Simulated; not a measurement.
# BaHg: single points about a listed cell, part 2 of 2

How do energy, forces, pressure and gap of BaHg change under moves of single atoms, distortions that keep the symmetry, other functionals? Each case is one self-consistent run.

DFT PBEsol, scalar-relativistic, plane waves, PAW.

### Step 4. A distortion that keeps the symmetry

What differs from the listed cell: strain xx, yy, zz, yz, xz, xy = -1.9, -1.9, -1.9, +0.0, +0.0, +0.0 %.

The input, input.yaml:

```yaml
crystal:
  lattice:
    - [4.0991546612, 0.0, 0.0]
    - [0.0, 4.0991546612, 0.0]
    - [0.0, 0.0, 4.0991546612]
  atoms:
    - { symbol: Ba, position: [0.0, 0.0, 0.0] }
    - { symbol: Hg, position: [0.5, 0.5, 0.5] }
basis:
  ecutwfc: 420
kpoints:
  mp_grid: { grid: [10, 10, 10] }
hamiltonian:
  xc: pbesol
scf:
  occupations: { method: gaussian, width: 0.1 }
output:
  forces: true
  stress: true
  eigenvalues: true
  populations: true
  write_density: true
  write_potential: true
  elf: true
  volumetric_format: npy
```

Command:

```bash
$ dft run input.yaml --threads 1 --pin off --max-ram 1331MiB --backend cpu --events-out ev --progress --plain --runs-dir out
```

The program printed:

```text
Warning: RAYON_NUM_THREADS=1 ignored (pool sized by the plan → 1); use --threads N
Engine: dft, x86_64-unknown-linux-gnu
Pseudopotentials: kind: paw
Pseudopotential: Ba, paw, valence charge 10, recommended cutoff 420 eV (normal), Ba.paw
Pseudopotential: Hg, paw, valence charge 20, recommended cutoff 420 eV (normal), Hg.paw
Functional definition: PBEsol
  exchange = pbesol_x
  correlation = pbesol_c
Crystal: 2 atoms, lattice volume = 68.878 Å³
Basis set: ecut = 420 eV, 1357 PW (Γ), exchange–correlation on 60×60×60 points (8 copies of the dense FFT grid, shifted against one another)
Bands: 19, of which v1, the nominal top of the filled ones, is band 15 counted from 1 (14 counted from 0)
Symmetry: 48 space group operations
Space group: Pm-3m (ITA 221), of the structure as read, at distance tolerance 4.1e-5 Å
k-points: 56 of 1000
Non-local potential: Ba, projectors of the file, l = 0: 3, l = 1: 2, l = 2: 2, l = 3: 2
Non-local potential: Hg, projectors of the file, l = 0: 3, l = 1: 2, l = 2: 2, l = 3: 1
PAW form: soft (Blöchl's): semilocal exchange-correlation on the pseudo side does not see the compensation charge
PAW frozen core: Ba, regenerated for the run's functional, and the local potential with it (the file was generated under x = pbe(κ = 0.804, μ = 0.2195149727645171), c = pbe(β = 0.06672455060314922))
PAW frozen core: Hg, regenerated for the run's functional, and the local potential with it (the file was generated under x = pbe(κ = 0.804, μ = 0.2195149727645171), c = pbe(β = 0.06672455060314922))
PAW one-centre angular grid: Ba, 194 points (default); XC on 64 Gauss nodes
PAW one-centre angular grid: Hg, 590 points (default); XC on 64 Gauss nodes
Initial density: superposition of atomic densities (neutral atoms: chi_scale 0, normalization atom), corrected by the library's trained network
Initial wavefunctions: pseudopotential atomic-orbital guess
Functional: x = pbesol(κ = 0.804, μ = 0.12345679012345678), c = pbesol(β = 0.046)
SCF iter   1: F=—  HF=-19531.770652 eV  |F-HF|=—  |Δ(HF+E_count)|=         —  Δρ=2.03e-3  dr2=3.43e-3  ethr=1.77e-3  ⟨swp⟩=7.4  Hψ=6122  notcnv=0
preconditioner: auto → Kerker (q_TF=auto, 2.375 Å⁻¹)  [metal: Δε(μ)=0.046 eV  Ē_g=10.323 eV  σ=0.100 eV  W_gap=0.25  n_scr=18 (ndim 8)  ℏωp=20.0 eV  f_vac=0.000  D(μ)=1.70/eV (n_scr^D=6)]
SCF iter   2: F=—  HF=-19531.769591 eV  |F-HF|=—  |Δ(HF+E_count)|=   1.06e-3  Δρ=1.23e-3  dr2=1.53e-3  ethr=1.14e-5  ⟨swp⟩=2.7  Hψ=2347  notcnv=0
SCF iter   3: F=—  HF=-19531.769103 eV  |F-HF|=—  |Δ(HF+E_count)|=   4.88e-4  Δρ=2.67e-4  dr2=1.36e-4  ethr=5.09e-6  ⟨swp⟩=2.2  Hψ=1722  notcnv=0  defer=1
SCF iter   4: F=—  HF=-19531.769062 eV  |F-HF|=—  |Δ(HF+E_count)|=   4.11e-5  Δρ=8.53e-5  dr2=3.33e-6  ethr=4.53e-7  ⟨swp⟩=2.0  Hψ=1638  notcnv=0  defer=1
SCF iter   5: F=—  HF=-19531.769067 eV  |F-HF|=—  |Δ(HF+E_count)|=   5.28e-6  Δρ=1.88e-5  dr2=3.46e-7  ethr=1.11e-8  ⟨swp⟩=2.0  Hψ=1896  notcnv=0  defer=1
SCF iter   6: F=-19531.769067 eV  HF=-19531.769067 eV  |F-HF|=3.46e-9  |Δ(HF+E_count)|=   2.12e-8  Δρ=4.35e-6  dr2=1.52e-8  ethr=3.33e-10  ⟨swp⟩=12.1  Hψ=9325  notcnv=0
SCF 1 converged in 6 iterations: F = -19531.769067 eV  dr2 = 1.52e-8
SCF converged after 6 iterations
Free energy (F): -19531.769067 eV
Harris-Foulkes:  -19531.769067 eV  (|F-HF|=3.46e-9)
Internal energy: -19531.760581 eV  (E = F + TS)
E sigma→0 (E₀):  -19531.764824 eV
Entropy (-TS):   -0.008486 eV (-4.243 meV/atom)
Fermi energy:    10.681058 eV
--- Per-component energies (eV) ---
  E_band       = -509.826151
  E_kinetic    = 773.295692
  E_local      = -3575.448749  (includes V_loc(G=0)·N_el)
  E_nonlocal   = 133.127830
  E_hartree    = 1519.077527
  E_xc         = -386.285566
  E_vxc        = -397.949174  (∫ρ·V_xc dr)
  E_paw        = -14940.856866  (= ΣΔE_a)
  E_vpaw       = -481.005992  (= ΣTr[D̂ρ^β])
  E_aug_tail   = 0.000888  (compensation charges beyond the density's cutoff)
  E_ewald      = -3055.151421
  E_core_change = 0.480084  (= ΣΔE_core)
  E_smearing   = -0.008486  (= −TS)
  E_closure    = 0.000000  (closes the sum)
  Σ components = -19531.769067   (vs F -19531.769067, Δ=0.00e0)
--- Forces (eV/Å), atoms counted from 1 ---
  atom   1  Ba    -0.00000000     0.00000000     0.00000000
  atom   2  Hg     0.00000000    -0.00000000    -0.00000000
  max |Σ_I F_I| component: 7.09e-29 eV/Å
--- Stress (GPa, compression-positive) ---
       -0.195958       0.000000       0.000000
        0.000000      -0.195958       0.000000
        0.000000       0.000000      -0.195958
  P = ⅓ Tr σ = -0.1960 GPa (-1.960 kbar)
--- Band table (eV; the first three rows and the last of 56) ---
  k-point 0: bands = ["-104.5812", "-52.9460", "-52.9460", "-52.9460", "-17.5656", "-2.5458", "-2.5458", "-2.5458", "3.4238", "3.4238", "3.6837", "3.6837", "3.6837", "4.4208", "11.5432", "11.5432", "14.4846", "14.4846", "14.4846"]
  k-point 1: bands = ["-104.5812", "-52.9460", "-52.9460", "-52.9460", "-17.5614", "-2.6174", "-2.5421", "-2.5421", "3.4293", "3.4547", "3.6843", "3.6843", "3.6858", "4.5568", "11.5261", "11.5527", "14.0206", "14.0638", "14.0638"]
  k-point 2: bands = ["-104.5812", "-52.9461", "-52.9460", "-52.9460", "-17.5504", "-2.7963", "-2.5325", "-2.5325", "3.4438", "3.5347", "3.6861", "3.6861", "3.6911", "4.9369", "11.1159", "11.5786", "13.3890", "13.3890", "13.7632"]
  k-point 55: bands = ["-104.5812", "-52.9464", "-52.9464", "-52.9464", "-17.4411", "-3.0014", "-3.0014", "-3.0014", "3.6863", "3.6863", "3.6863", "3.8985", "3.8985", "7.7307", "9.3842", "9.3842", "9.3842", "16.4613", "16.4613"]
--- Löwdin populations: 2 sites ---
  site symbol       q [e]
     0     Ba      9.1640
     1     Hg     19.7170
  spilling = 0.037303 (of n_electrons = 30.000000)
```

Run time: 11 s. Hardware: 1 thread of an x86-64 CPU, shared host; peak memory 0.39 GiB.

Per atom:

```tsv
atom	Löwdin electrons
Ba1	9.16
Hg2	19.72
```

The Löwdin counts miss 1.12 of the 30 electrons, which the atomic orbitals do not span, so they are no charges.

Density in a lattice plane of the grid's cell (edges 4.10 and 4.10 Å, at 0.000 of the third edge), which holds Ba.

Ten even steps from ' ' (0.04 e/Å³) to '@' (1.37 e/Å³):
```
::--**@@@@##==::                  ::==##@@@@**--
**##@@@@%%**--..                  ..--**%%@@@@##
@@@@@@%%**==::..                  ..::==**%%@@@@
%%%%##**==::..                      ..::==**##%%
++====--::..                          ..::--====
::::....                                  ....::
                                                
                                                
                                                
                                                
                                                
                                                
                                                
::::....                                  ....::
++====--::..                          ..::--====
%%%%##**==::..                      ..::==**##%%
@@@@@@%%**==::..                  ..::==**%%@@@@
**##@@@@%%**--..                  ..--**%%@@@@##
::--**@@@@##==::                  ::==##@@@@**--
..::++%%@@%%++::..              ..::++%%@@%%++::
```
Columns run along the first of these edges and rows up along the second, over one cell in 24 and 20 even steps from the bottom left corner. Atoms in the plane (fractional): Ba at (0.00, 0.00).

ELF in the same plane.

Values, 12 rows by 12 columns:
```
0.14 0.46 0.84 0.78 0.29 0.06 0.04 0.06 0.29 0.78 0.84 0.46
0.78 0.84 0.84 0.59 0.15 0.07 0.08 0.07 0.15 0.59 0.84 0.84
0.82 0.78 0.59 0.25 0.09 0.12 0.15 0.12 0.09 0.25 0.59 0.78
0.37 0.29 0.15 0.09 0.12 0.19 0.22 0.19 0.12 0.09 0.15 0.29
0.06 0.06 0.07 0.12 0.19 0.24 0.25 0.24 0.19 0.12 0.07 0.06
0.03 0.04 0.08 0.15 0.22 0.25 0.25 0.25 0.22 0.15 0.08 0.04
0.06 0.06 0.07 0.12 0.19 0.24 0.25 0.24 0.19 0.12 0.07 0.06
0.37 0.29 0.15 0.09 0.12 0.19 0.22 0.19 0.12 0.09 0.15 0.29
0.82 0.78 0.59 0.25 0.09 0.12 0.15 0.12 0.09 0.25 0.59 0.78
0.78 0.84 0.84 0.59 0.15 0.07 0.08 0.07 0.15 0.59 0.84 0.84
0.14 0.46 0.84 0.78 0.29 0.06 0.04 0.06 0.29 0.78 0.84 0.46
0.04 0.14 0.78 0.82 0.37 0.06 0.03 0.06 0.37 0.82 0.78 0.14
```
Columns run along the first of these edges and rows up along the second, over one cell in 12 and 12 even steps from the bottom left corner. Atoms in the plane (fractional): Ba at (0.00, 0.00).

Both are smooth fields of the valence electrons: close to the nuclei they are not physical.

### Step 5. Results

What follows sums up all 2 parts.

```
step                                  case  energy (meV/atom)  pressure (GPa)  largest force (eV/Å)  gap on the mesh (eV)
   2   functional and cell changed: r2SCAN                n/a             0.0                  0.00                  0.00
   3               a single atom displaced               +0.0            -1.5                  0.06                  0.00
   4  a distortion that keeps the symmetry              -12.4            -0.2                  0.00                  0.00
```

Energies are counted from step 3, with the smearing taken to zero. Other atoms or functionals have another zero of energy (n/a). A gap of 0.00 means none on the mesh at this level.

What this shows: Among the distorted cells of the listed formula and level the largest force, 0.06 eV/Å, comes in step 3, shared by 2 atoms. The distorted cells of the listed formula and level show no gap on the mesh. The runs treat Hg without spin-orbit coupling.
